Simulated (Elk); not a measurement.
## ErSe under changes of volume

One of the cells (23.301 Å³/atom); the others are scaled copies at fixed shape and fractional positions:

```
Er Se
1.0
     0.00000    2.85622    2.85622
     2.85622    0.00000    2.85622
     2.85622    2.85622    0.00000
Er Se
1 1
Direct
  0.00000 0.00000 0.00000
  0.50000 0.50000 0.50000
```

The cell comes from a database or a generator and needn't be the stable form of this composition.

- Program: Elk 11.2.3 (patched build)
- Functional: PBE
- Potentials or basis: APW+lo converged
- rgkmax: 10
- k mesh: 8 × 8 × 8
- Occupations: fermi-dirac, width 0.05 eV
- Spin: collinear spin, ferromagnetic start
- Seed fields in the spheres: [3.0, 0.0] a.u.

```tsv
volume (Å³/atom)	energy over the lowest point (meV/atom)	moment (μB per cell)
21.473	107.75	2.32
21.930	77.14	2.32
22.387	52.31	2.31
23.301	17.71	2.30
23.758	?	?
24.215	0.00	2.29
```

Question: What does the run at 23.758 Å³/atom give?

Answer: Energy over the lowest point 6.97 meV/atom; moment 2.30 μB per cell.

Worked out: A Birch-Murnaghan fit of order 3 (a polynomial in V^(-2/3)) to the other rows has no minimum within the range. It gives 6.96 meV/atom at 23.758 Å³/atom, against the run's 6.97. 

Energies are extrapolated to zero smearing.

Caveats: no other magnetic states were tried; the magnetic or orbital state may not be the lowest; without U or exact exchange the f levels are misplaced, which can shift volumes.

Time and hardware: 6 timed runs behind this (PBE equation of state; inputs of 2 atoms) took 96 s to 1.8 min of wall time each (median 1.7 min), on 4 threads of Intel Xeon Platinum 8488C (Sapphire Rapids). Launch command: `OMP_NUM_THREADS=4 elk`. The hosts were shared with other jobs.
